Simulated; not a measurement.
# Nd in [Xe] 4f4 6s2: an all-electron calculation

Aim: the levels, the sizes of the orbitals and the parts of the energy of neutral neodymium.

The numbers are computed with a radial shooting solver on a logarithmic mesh, Libxc functionals (non-relativistic Kohn-Sham, LDA (Slater exchange, Perdew-Zunger correlation), spin-polarised, spherical densities, point nucleus; open shells are filled with parallel spins first), except any that are marked as measured or tabulated.

## (1) The atom as given

| Property | Result |
| --- | --- |
| element | neodymium (Z = 60) |
| charge | 0 |
| electrons | 60 |
| configuration | [Xe] 4f4 6s2 |

Outer shells as boxes (Hund's rule):

Nd
```
[Xe] core
4f [↑ ][↑ ][↑ ][↑ ][  ][  ][  ]
6s [↑↓]
```

## (2) The calculation

Input:

```text
Z 60
configuration [Xe] 4f4 6s2 5d0 6p0 7s0 5f0
relativity non-relativistic
functional lda,pz
spin polarised
nucleus point
```

Run with:

```console
> python run_ks.py task.json out
```

This one command runs every case of the session in turn.

Q: Predict the outcome of this run.

**Answer**, as computed:

```
                        quantity                     value
                    total energy        -9280.3796 hartree
exchange-correlation share of it                    2.24 %
                            −T/E                    0.9995
          highest occupied level        6s down, -3.357 eV
    most extended occupied level  6s down, <r> = 4.65 bohr
 radius at density 0.001 e/bohr³                 5.42 bohr
    maxima of the radial density                         4
         ionisation energy, NIST           5.525 (exp.) eV
```

**Reading.** 6 principal shells are occupied and 4 maxima appear in the radial density; where shells overlap, one shows as a shoulder or not at all. The ratio −T/E is 0.9995; for a non-relativistic Coulomb system it is 1 up to the kinetic part of correlation. Minus the highest eigenvalue, 3.357 eV, is 61 % of the tabulated ionisation energy (5.525 eV); the potential of a semilocal functional falls off too fast, so its top eigenvalue is too shallow. Relativity is left out here, which matters for elements this heavy. Open shells are spherical and high-spin; term and fine-structure splittings are not resolved.

**Sources of the measured values.**

From NIST: ionisation energy of Nd 5.525 ± 0.0006 eV.

Run time: the run behind this needed 0.31 s of wall time on one thread (processor not recorded).
